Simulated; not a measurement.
# Ti: a line through a two-coordinate scan

One line of a two-coordinate grid on Ti (Fm-3m, No. 225; 6 atoms in the cell): opening across the cut is varied, at slide along a1 + 0 a2 (2.829 Å) = 0.500.

Computed with an electronic-structure code (DFT LDA, scalar-relativistic, plane waves, PAW, unless a step's input says otherwise).

2 further runs of the same task are left out: 2 set aside as unsound or not needed. Runs told in other sessions of the task aren't counted.

## Step 1: Starting point

It takes space group Fm-3m (No. 225, cubic). Conventional cell: a = 4.001 Å, b = 4.001 Å, c = 4.001 Å, α = 90.00°, β = 90.00°, γ = 90.00°. Around Ti (site symmetry m-3m) lie 12 Ti at 2.83 Å.

As a file:

```
Ti
1.0
     0.00000    2.00053    2.00053
     2.00053    0.00000    2.00053
     2.00053    2.00053    0.00000
Ti
1
Direct
  0.00000 0.00000 0.00000
```

This cell was relaxed beforehand with the same method: volume 16.01 Å³/atom, gap on the mesh none (metal).

## Step 2: The scan

Rigid slide and opening across a plane, one cut a cell; the plane is (0 0 1) of the conventional cell.

First coordinate, slide along a1 + 0 a2 (2.829 Å): 6 values from 0.000 to 0.833, periodic. Second coordinate, opening across the cut: 5 values from −0.25 to 2.20 Å.

Nothing else is relaxed (rigid halves). Energies count from the perfect crystal. Points are written as (first, second).

## Step 3: Grid point (0.500, −0.25 Å)

input.yaml

```yaml
crystal:
  lattice:
    - [-2.0005340469, -2.0005340469, 0.0]
    - [2.0005340469, -2.0005340469, 0.0]
    - [-1.0002670234, -1.0002670234, 11.7532042811]
  atoms:
    - { symbol: Ti, position: [-0.4680739372, 0.0, 0.9361478743] }
    - { symbol: Ti, position: [0.4574555608, 0.5, 0.0850888784] }
    - { symbol: Ti, position: [-0.1276503388, 0.0, 0.2553006776] }
    - { symbol: Ti, position: [0.2872437616, 0.5, 0.4255124768] }
    - { symbol: Ti, position: [-0.297862138, 0.0, 0.595724276] }
    - { symbol: Ti, position: [0.1170319624, 0.5, 0.7659360751] }
basis:
  ecutwfc: 520.0
kpoints:
  mp_grid: { grid: [15, 15, 4] }
hamiltonian:
  xc: lda
  pseudopotentials: { kind: paw, paw: { folder: soft_1 } }
scf:
  occupations: { method: gaussian, width: 0.15 }
output:
  forces: true
  stress: true
  eigenvalues: true
  write_density: true
  write_potential: true
  elf: true
  volumetric_format: npy
```

Command:

```console
dft run input.yaml --threads 2 --pin off --max-ram 4096MiB --backend cpu --events-out ev --progress --plain --runs-dir out
```

Log:

```text
Warning: <dir> the record states the generating functional pbe (its physics header spells it `PBE`), which answers neither for hamiltonian.xc's functional nor for the lda family's — results may be inconsistent (PPs are generated against a specific XC)
Warning: crystal.symmetry: narrowed to the stabiliser of the k-point mesh — unitary ops 8 → 4; excluded 4 operations that carry a point of the 15×15×4 mesh (shift [0, 0, 0]) off the mesh (the run samples exactly the mesh kpoints.mp_grid names, as under crystal.symmetry.detect: false, and its converged state has the mesh's symmetry, not the crystal's; ε∞, the Born charges and the force constants of a linear response (`dielectric:` by the response, `phonons.method: dfpt`) are averaged over those of the crystal's operations that the state keeps within a tolerance, where `mesh_tensors`, `unaveraged_element` or `gamma_mean_max_change_ev_ang2` stands beside them; a row that `dielectric.field_direction` solves alone is averaged likewise, with nothing beside; a Γ-centred mesh of equal divisions is mapped onto itself by every operation and keeps the whole group, as does a half-shifted one under kpoints.further_shifts: images)
Warning: RAYON_NUM_THREADS=2 ignored (pool sized by the plan → 2); use --threads N
Engine: dft, aarch64-unknown-linux-gnu
Pseudopotentials: kind: paw
Pseudopotential: Ti, paw, valence charge 12, recommended cutoff 420 eV (normal), <dir>
Functional definition: SPW92
  exchange = slater_x
  correlation = pw_c
Crystal: 6 atoms, lattice volume = 94.076 Å³
Basis set: ecut = 520 eV, 2541 PW (Γ)
Bands: 44, of which v1, the nominal top of the filled ones, is band 36 counted from 1 (35 counted from 0)
Symmetry: 4 space group operations
k-points: 248 of 900
Non-local potential: Ti, projectors of the file, l = 0: 3, l = 1: 2, l = 2: 3, l = 3: 1
PAW form: soft (Blöchl's): semilocal exchange-correlation on the pseudo side does not see the compensation charge
PAW frozen core: Ti, regenerated for the run's functional, and the local potential with it (the file was generated under x = pbe(κ = 0.804, μ = 0.2195149727645171), c = pbe(β = 0.06672455060314922))
PAW one-centre angular grid: Ti, 590 points (default); XC on 64 Gauss nodes
Initial density: superposition of atomic densities (chi_scale 0.1, normalization cell)
Initial wavefunctions: pseudopotential atomic-orbital guess
Functional: x = slater, c = lda
SCF iter   1: F=—  HF=-14702.180211 eV  |F-HF|=—  |Δ(HF+E_count)|=         —  Δρ=8.50e-2  dr2=3.79e1  ethr=3.10e-3  ⟨swp⟩=5.8  Hψ=37779  notcnv=0
preconditioner: auto → Kerker (q_TF=auto, 2.609 Å⁻¹)  [metal: Δε(μ)=0.004 eV  Ē_g=2.840 eV  σ=0.150 eV  W_gap=0.02  n_scr=30 (ndim 8)  ℏωp=18.8 eV  f_vac=0.000  D(μ)=7.90/eV (n_scr^D=92)]
SCF iter   2: F=—  HF=-14700.818318 eV  |F-HF|=—  |Δ(HF+E_count)|=    1.36e0  Δρ=3.94e-2  dr2=8.63e0  ethr=3.10e-3  ⟨swp⟩=2.7  Hψ=17308  notcnv=0  defer=175
SCF iter   3: F=—  HF=-14700.473434 eV  |F-HF|=—  |Δ(HF+E_count)|=   3.45e-1  Δρ=9.75e-3  dr2=2.28e-1  ethr=3.10e-3  ⟨swp⟩=3.0  Hψ=16578  notcnv=0  defer=172
SCF iter   4: F=—  HF=-14700.471509 eV  |F-HF|=—  |Δ(HF+E_count)|=   1.93e-3  Δρ=4.02e-3  dr2=5.92e-2  ethr=3.17e-4  ⟨swp⟩=2.0  Hψ=13984  notcnv=0  defer=181
SCF iter   5: F=—  HF=-14700.469920 eV  |F-HF|=—  |Δ(HF+E_count)|=   1.59e-3  Δρ=1.90e-3  dr2=1.64e-2  ethr=8.22e-5  ⟨swp⟩=1.0  Hψ=10781  notcnv=0  defer=179
SCF iter   6: F=—  HF=-14700.469417 eV  |F-HF|=—  |Δ(HF+E_count)|=   5.03e-4  Δρ=4.86e-4  dr2=9.40e-4  ethr=2.27e-5  ⟨swp⟩=1.0  Hψ=10739  notcnv=0  defer=179
SCF iter   7: F=—  HF=-14700.469389 eV  |F-HF|=—  |Δ(HF+E_count)|=   2.76e-5  Δρ=3.39e-5  dr2=1.88e-6  ethr=1.31e-6  ⟨swp⟩=1.1  Hψ=10771  notcnv=0  defer=179
SCF iter   8: F=—  HF=-14700.469391 eV  |F-HF|=—  |Δ(HF+E_count)|=   1.66e-6  Δρ=8.65e-6  dr2=7.73e-8  ethr=1.39e-10  ⟨swp⟩=10.7  Hψ=76004  notcnv=0
SCF iter   9: F=-14700.469391 eV  HF=-14700.469391 eV  |F-HF|=3.10e-8  |Δ(HF+E_count)|=   1.79e-8  Δρ=3.95e-6  dr2=3.37e-8  ethr=1.07e-10  ⟨swp⟩=4.8  Hψ=58527  notcnv=0
SCF 1 converged in 9 iterations: F = -14700.469391 eV  dr2 = 3.37e-8
SCF converged after 9 iterations
Free energy (F): -14700.469391 eV
Harris-Foulkes:  -14700.469391 eV  (|F-HF|=3.10e-8)
Internal energy: -14700.367543 eV  (E = F + TS)
E sigma→0 (E₀):  -14700.418467 eV
Entropy (-TS):   -0.101847 eV (-16.975 meV/atom)
Fermi energy:    14.471162 eV
--- Per-component energies (eV) ---
  E_band       = -829.667681
  E_kinetic    = 1708.224518
  E_local      = -5055.404944  (includes V_loc(G=0)·N_el)
  E_nonlocal   = 396.048982
  E_hartree    = 2028.772448
  E_xc         = -695.495501
  E_vxc        = -876.463104  (∫ρ·V_xc dr)
  E_paw        = -5969.329623  (= ΣΔE_a)
  E_vpaw       = -1059.615671  (= ΣTr[D̂ρ^β])
  E_aug_tail   = -0.000167  (compensation charges beyond the density's cutoff)
  E_ewald      = -7115.138959
  E_core_change = 1.955704  (= ΣΔE_core)
  E_smearing   = -0.101847  (= −TS)
  E_closure    = 0.000000  (closes the sum)
  Σ components = -14700.469391   (vs F -14700.469391, Δ=0.00e0)
--- Forces (eV/Å), atoms counted from 1 ---
  atom   1  Ti    -0.00025252    -0.00025252    -2.17755565
  atom   2  Ti     0.00025252     0.00025252     2.17755565
  atom   3  Ti    -0.00019884    -0.00019884     0.15766220
  atom   4  Ti     0.00023233     0.00023233     0.05087051
  atom   5  Ti    -0.00023233    -0.00023233    -0.05087051
  atom   6  Ti     0.00019884     0.00019884    -0.15766220
  max |Σ_I F_I| component: 2.78e-17 eV/Å
--- Stress (GPa, compression-positive) ---
        1.026127      -2.705107       0.000733
       -2.705107       1.026127       0.000733
        0.000733       0.000733       9.020786
  P = ⅓ Tr σ = 3.6910 GPa (36.910 kbar)
--- Band table (eV; the first three rows and the last of 248) ---
  k-point 0: bands = ["-41.4876", "-41.4328", "-41.4036", "-41.3172", "-41.2798", "-40.7422", "-18.6062", "-18.2712", "-18.1434", "-17.9454", "-17.8488", "-17.8172", "-17.8140", "-17.8019", "-17.7869", "-17.6886", "-17.6648", "-17.6484", "-17.6302", "-17.5803", "-17.5594", "-17.2356", "-16.9752", "-16.9166", "8.3831", "9.6322", "9.6405", "11.2266", "11.5113", "11.6011", "12.6838", "12.9055", "13.6662", "13.8967", "14.4676", "14.6637", "15.1211", "15.4441", "15.5369", "15.6854", "16.1086", "16.1090", "16.1453", "16.5943"]
  k-point 1: bands = ["-41.4835", "-41.4483", "-41.3844", "-41.3297", "-41.2751", "-40.7422", "-18.6041", "-18.2961", "-18.1005", "-17.9442", "-17.8518", "-17.8514", "-17.8307", "-17.7938", "-17.7685", "-17.7033", "-17.6737", "-17.6306", "-17.6145", "-17.5776", "-17.5656", "-17.2355", "-16.9753", "-16.9172", "8.4663", "9.1208", "10.2236", "11.1791", "11.3619", "11.6320", "12.6463", "12.9864", "13.4947", "14.0453", "14.4705", "14.6027", "15.1198", "15.3684", "15.6173", "15.6853", "15.9966", "16.2130", "16.2549", "16.2881"]
  k-point 2: bands = ["-41.4756", "-41.4627", "-41.3560", "-41.3550", "-41.2716", "-40.7422", "-18.6018", "-18.3144", "-18.0558", "-17.9430", "-17.8935", "-17.8543", "-17.8393", "-17.7847", "-17.7531", "-17.7166", "-17.6841", "-17.6165", "-17.5967", "-17.5766", "-17.5751", "-17.2355", "-16.9753", "-16.9178", "8.6686", "8.7699", "10.7795", "10.8133", "11.3051", "11.6355", "12.6143", "13.1172", "13.3140", "14.1693", "14.4735", "14.5257", "15.1157", "15.3322", "15.5676", "15.8864", "15.9962", "16.0198", "16.1410", "16.4237"]
  k-point 247: bands = ["-41.2816", "-41.2816", "-41.2496", "-41.2483", "-40.9776", "-40.9113", "-18.5958", "-18.5939", "-18.3419", "-18.3377", "-18.2415", "-18.2300", "-18.0848", "-18.0815", "-17.9482", "-17.9245", "-17.8792", "-17.8684", "-17.8557", "-17.8519", "-17.8156", "-17.7759", "-16.9735", "-16.9231", "11.5129", "11.5479", "11.8973", "11.9100", "12.4295", "12.4322", "12.7504", "12.7565", "13.2002", "13.2826", "13.9397", "14.0415", "14.7876", "14.9049", "15.7887", "15.9012", "16.6246", "16.6894", "17.3031", "17.3237"]
```

It took 73 s on 2 threads of Arm Neoverse V1, shared host; peak memory 1 GiB.

The maps below are laid out on this run's own conventional cell (a, b, c = 2.829, 23.506, 2.829 Å).

Density in a lattice plane of the grid's cell (edges 23.51 and 2.83 Å, at 0.000 of the third edge), which holds Ti.

Ten even steps from '0' (0.16 e/Å³) to '9' (12.23 e/Å³):
```
000400040003000000000000
000000000000040004000400
000000000000090009000800
000000000000040004000400
000400040003000000000000
000900090008100000000000
```
Columns run along the first of these edges and rows up along the second, over one cell in 24 and 6 even steps from the bottom left corner. Atoms in the plane (fractional): Ti at (0.47, 0.00), Ti at (0.54, 0.50), Ti at (0.13, 1.00), Ti at (0.71, 0.50), Ti at (0.30, 1.00), Ti at (0.88, 0.50).

ELF in the same plane.

Ten even steps from '0' (0.12) to '9' (0.73):
```
560907191729224351335123
625133513351090619171926
619181818273171907290847
625133513351090619171926
560907191729224351335123
480719073908538181827283
```
Columns run along the first of these edges and rows up along the second, over one cell in 24 and 6 even steps from the bottom left corner. Atoms in the plane (fractional): Ti at (0.47, 0.00), Ti at (0.54, 0.50), Ti at (0.13, 1.00), Ti at (0.71, 0.50), Ti at (0.30, 1.00), Ti at (0.88, 0.50).

Both are smooth fields of the valence electrons: close to the nuclei they are not physical.

The highest ELF values outside the cores: 0.75 between the atoms, 2.0 Å from Ti.

On the map this point reads 142 meV/Å².

## Step 4: Grid point (0.500, 0.00 Å)

input.yaml

```yaml
crystal:
  lattice:
    - [-2.0005340469, -2.0005340469, 0.0]
    - [2.0005340469, -2.0005340469, 0.0]
    - [-1.0002670234, -1.0002670234, 12.0032042811]
  atoms:
    - { symbol: Ti, position: [-0.458325, 0.0, 0.91665] }
    - { symbol: Ti, position: [0.4583416667, 0.5, 0.0833166667] }
    - { symbol: Ti, position: [-0.1249916667, 0.0, 0.2499833333] }
    - { symbol: Ti, position: [0.291675, 0.5, 0.41665] }
    - { symbol: Ti, position: [-0.2916583333, 0.0, 0.5833166667] }
    - { symbol: Ti, position: [0.1250083333, 0.5, 0.7499833333] }
basis:
  ecutwfc: 520.0
kpoints:
  mp_grid: { grid: [15, 15, 4] }
hamiltonian:
  xc: lda
  pseudopotentials: { kind: paw, paw: { folder: soft_1 } }
scf:
  occupations: { method: gaussian, width: 0.15 }
output:
  forces: true
  stress: true
  eigenvalues: true
```

Command:

```console
dft run input.yaml --threads 2 --pin off --max-ram 4096MiB --backend cpu --events-out ev --progress --plain --runs-dir out
```

Log, cut to the lines that bear on the results:

```text
Warning: <dir> the record states the generating functional pbe (its physics header spells it `PBE`), which answers neither for hamiltonian.xc's functional nor for the lda family's — results may be inconsistent (PPs are generated against a specific XC)
Warning: crystal.symmetry: narrowed to the stabiliser of the k-point mesh — unitary ops 8 → 4; excluded 4 operations that carry a point of the 15×15×4 mesh (shift [0, 0, 0]) off the mesh (the run samples exactly the mesh kpoints.mp_grid names, as under crystal.symmetry.detect: false, and [...]
Warning: RAYON_NUM_THREADS=2 ignored (pool sized by the plan → 2); use --threads N
[...]
Pseudopotentials: kind: paw
Pseudopotential: Ti, paw, valence charge 12, recommended cutoff 420 eV (normal), <dir>
Functional definition: SPW92
[...]
Crystal: 6 atoms, lattice volume = 96.077 Å³
Basis set: ecut = 520 eV, 2583 PW (Γ)
Bands: 44, of which v1, the nominal top of the filled ones, is band 36 counted from 1 (35 counted from 0)
Symmetry: 4 space group operations
k-points: 248 of 900
[...]
SCF iter   1: F=—  HF=-14701.957150 eV  |F-HF|=—  |Δ(HF+E_count)|=         —  Δρ=5.73e-2  dr2=4.57e0  ethr=3.10e-3  ⟨swp⟩=5.6  Hψ=37511  notcnv=0
[...]
SCF iter   8: F=-14700.943160 eV  HF=-14700.943160 eV  |F-HF|=1.31e-8  |Δ(HF+E_count)|=   4.15e-8  Δρ=4.44e-6  dr2=1.92e-8  ethr=1.39e-10  ⟨swp⟩=8.7  Hψ=39174  notcnv=0
[...]
SCF converged after 8 iterations
Free energy (F): -14700.943160 eV
[...]
E sigma→0 (E₀):  -14700.892267 eV
Entropy (-TS):   -0.101787 eV (-16.965 meV/atom)
Fermi energy:    14.154850 eV
[...]
--- Forces (eV/Å), atoms counted from 1 ---
  atom   1  Ti    -0.00016519    -0.00016519    -1.19394058
  atom   2  Ti     0.00016519     0.00016519     1.19394058
  atom   3  Ti    -0.00009559    -0.00009559     0.07247673
  atom   4  Ti     0.00013327     0.00013327     0.07120002
  atom   5  Ti    -0.00013327    -0.00013327    -0.07120002
  atom   6  Ti     0.00009559     0.00009559    -0.07247673
[...]
--- Stress (GPa, compression-positive) ---
       -1.426153      -1.072078       0.000403
       -1.072078      -1.426153       0.000403
        0.000403       0.000403       5.961916
  P = ⅓ Tr σ = 1.0365 GPa (10.365 kbar)
--- Band table (eV; the first three rows and the last of 248) ---
[...]
```

It took 47 s on 2 threads of Arm Neoverse V1, shared host; peak memory 1.1 GiB.

On the map this point reads 82 meV/Å².

## Step 5: Changing settings: xc_grid 1, dispersion d3bjatm, accuracy medium, ecutwfc left out

Edit input.yaml of step 4 so:

```diff
@@ -13,3 +13,3 @@
 basis:
-  ecutwfc: 520.0
+  xc_grid: 1
 kpoints:
@@ -19,2 +19,3 @@
   pseudopotentials: { kind: paw, paw: { folder: soft_1 } }
+  dispersion: d3bjatm
 scf:
@@ -23,3 +24,4 @@
   forces: true
+  eigenvalues: true
   stress: true
-  eigenvalues: true
+accuracy: medium
```

Command:

```console
dft run input.yaml --threads 2 --pin off --max-ram 4096MiB --backend cpu --events-out ev --progress --plain --runs-dir out
```

Log, cut to the lines that bear on the results:

```text
Warning: <dir> the record states the generating functional pbe (its physics header spells it `PBE`), which answers neither for hamiltonian.xc's functional nor for the lda family's — results may be inconsistent (PPs are generated against a specific XC)
Warning: crystal.symmetry: narrowed to the stabiliser of the k-point mesh — unitary ops 8 → 4; excluded 4 operations that carry a point of the 15×15×4 mesh (shift [0, 0, 0]) off the mesh (the run samples exactly the mesh kpoints.mp_grid names, as under crystal.symmetry.detect: false, and [...]
Warning: the engine holds no damping parameters fitted to this dispersion correction and functional, so the run takes those fitted to pbe (hamiltonian.dispersion, under Limitations)
Warning: RAYON_NUM_THREADS=2 ignored (pool sized by the plan → 2); use --threads N
[...]
Pseudopotentials: kind: paw
Pseudopotential: Ti, paw, valence charge 12, recommended cutoff 420 eV (normal), <dir>
Functional definition: SPW92
[...]
Crystal: 6 atoms, lattice volume = 96.077 Å³
Basis set: ecut = 420 eV, 1901 PW (Γ)
Bands: 44, of which v1, the nominal top of the filled ones, is band 36 counted from 1 (35 counted from 0)
Symmetry: 4 space group operations
k-points: 248 of 900
[...]
SCF iter   1: F=—  HF=-14705.497235 eV  |F-HF|=—  |Δ(HF+E_count)|=         —  Δρ=5.74e-2  dr2=4.58e0  ethr=3.10e-3  ⟨swp⟩=5.6  Hψ=37349  notcnv=0
[...]
SCF iter   8: F=-14704.482906 eV  HF=-14704.482906 eV  |F-HF|=1.25e-8  |Δ(HF+E_count)|=   4.07e-8  Δρ=4.41e-6  dr2=1.83e-8  ethr=1.39e-10  ⟨swp⟩=8.6  Hψ=38944  notcnv=0
[...]
SCF converged after 8 iterations
Free energy (F): -14704.482906 eV
[...]
E sigma→0 (E₀):  -14704.432011 eV
Entropy (-TS):   -0.101789 eV (-16.965 meV/atom)
Fermi energy:    14.155062 eV
[...]
--- Forces (eV/Å), atoms counted from 1 ---
  atom   1  Ti    -0.00016613    -0.00016613    -1.19680693
  atom   2  Ti     0.00016613     0.00016613     1.19680693
  atom   3  Ti    -0.00009539    -0.00009539     0.07345782
  atom   4  Ti     0.00013344     0.00013344     0.07125331
  atom   5  Ti    -0.00013344    -0.00013344    -0.07125331
  atom   6  Ti     0.00009539     0.00009539    -0.07345782
[...]
--- Stress (GPa, compression-positive) ---
       -6.921238      -1.028829       0.000384
       -1.028829      -6.921238       0.000384
        0.000384       0.000384       0.439886
  P = ⅓ Tr σ = -4.4675 GPa (-44.675 kbar)
--- Band table (eV; the first three rows and the last of 248) ---
[...]
```

Run time: 33 s. Hardware: 2 threads of Arm Neoverse V1, shared host; peak memory 0.88 GiB.

| run | ending | energy change | pressure (GPa) | gap (eV) | force (eV/Å) | cycles | time |
| --- | --- | --- | --- | --- | --- | --- | --- |
| step 4 | converged | 0 | 1.0 | 0.00 | 1.19 | 8 | 47 s |
| variant | converged | -590.0 meV/atom (dispersion and other settings together) | -4.5 | 0.00 | 1.20 | 8 | 33 s |

Changing the dispersion term, accuracy level and cutoff moves the energy by -590.0 meV/atom, and the pressure goes from 1.0 to -4.5 GPa.

## Step 6: Point (0.500, 0.40 Å)

input.yaml

```yaml
crystal:
  lattice:
    - [-2.0005340469, -2.0005340469, 0.0]
    - [2.0005340469, -2.0005340469, 0.0]
    - [-1.0002670234, -1.0002670234, 12.4032042811]
  atoms:
    - { symbol: Ti, position: [-0.4435441421, 0.0, 0.8870882842] }
    - { symbol: Ti, position: [0.4596851367, 0.5, 0.0806297266] }
    - { symbol: Ti, position: [-0.1209607191, 0.0, 0.2419214381] }
    - { symbol: Ti, position: [0.2983934252, 0.5, 0.4032131496] }
    - { symbol: Ti, position: [-0.2822524306, 0.0, 0.5645048612] }
    - { symbol: Ti, position: [0.1371017137, 0.5, 0.7257965727] }
basis:
  ecutwfc: 520.0
kpoints:
  mp_grid: { grid: [15, 15, 4] }
hamiltonian:
  xc: lda
  pseudopotentials: { kind: paw, paw: { folder: soft_1 } }
scf:
  occupations: { method: gaussian, width: 0.15 }
output:
  forces: true
  stress: true
  eigenvalues: true
```

Command:

```console
dft run input.yaml --threads 2 --pin off --max-ram 4096MiB --backend cpu --events-out ev --progress --plain --runs-dir out
```

Log, cut to the lines that bear on the results:

```text
Warning: <dir> the record states the generating functional pbe (its physics header spells it `PBE`), which answers neither for hamiltonian.xc's functional nor for the lda family's — results may be inconsistent (PPs are generated against a specific XC)
Warning: crystal.symmetry: narrowed to the stabiliser of the k-point mesh — unitary ops 8 → 4; excluded 4 operations that carry a point of the 15×15×4 mesh (shift [0, 0, 0]) off the mesh (the run samples exactly the mesh kpoints.mp_grid names, as under crystal.symmetry.detect: false, and [...]
Warning: RAYON_NUM_THREADS=2 ignored (pool sized by the plan → 2); use --threads N
[...]
Pseudopotentials: kind: paw
Pseudopotential: Ti, paw, valence charge 12, recommended cutoff 420 eV (normal), <dir>
Functional definition: SPW92
[...]
Crystal: 6 atoms, lattice volume = 99.279 Å³
Basis set: ecut = 520 eV, 2697 PW (Γ)
Bands: 44, of which v1, the nominal top of the filled ones, is band 36 counted from 1 (35 counted from 0)
Symmetry: 4 space group operations
k-points: 248 of 900
[...]
SCF iter   1: F=—  HF=-14702.667255 eV  |F-HF|=—  |Δ(HF+E_count)|=         —  Δρ=6.41e-2  dr2=1.75e1  ethr=3.10e-3  ⟨swp⟩=5.7  Hψ=37533  notcnv=0
[...]
SCF iter   9: F=-14701.200547 eV  HF=-14701.200547 eV  |F-HF|=1.02e-8  |Δ(HF+E_count)|=   5.01e-9  Δρ=2.18e-6  dr2=1.12e-8  ethr=1.39e-10  ⟨swp⟩=8.0  Hψ=37276  notcnv=0
[...]
SCF converged after 9 iterations
Free energy (F): -14701.200547 eV
[...]
E sigma→0 (E₀):  -14701.147564 eV
Entropy (-TS):   -0.105966 eV (-17.661 meV/atom)
Fermi energy:    13.623823 eV
[...]
--- Forces (eV/Å), atoms counted from 1 ---
  atom   1  Ti     0.00036763     0.00036763    -0.26891234
  atom   2  Ti    -0.00036763    -0.00036763     0.26891234
  atom   3  Ti     0.00021471     0.00021471    -0.18544609
  atom   4  Ti    -0.00012535    -0.00012535     0.06012151
  atom   5  Ti     0.00012535     0.00012535    -0.06012151
  atom   6  Ti    -0.00021471    -0.00021471     0.18544609
[...]
--- Stress (GPa, compression-positive) ---
       -3.516956      -0.442783       0.000015
       -0.442783      -3.516956       0.000015
        0.000015       0.000015       0.413650
  P = ⅓ Tr σ = -2.2068 GPa (-22.068 kbar)
--- Band table (eV; the first three rows and the last of 248) ---
[...]
```

It took 49 s on 2 threads of Arm Neoverse V1, shared host; peak memory 1.1 GiB.

Energy on the map's scale: 50 meV/Å².

(Part 1 of 2 ends here.)
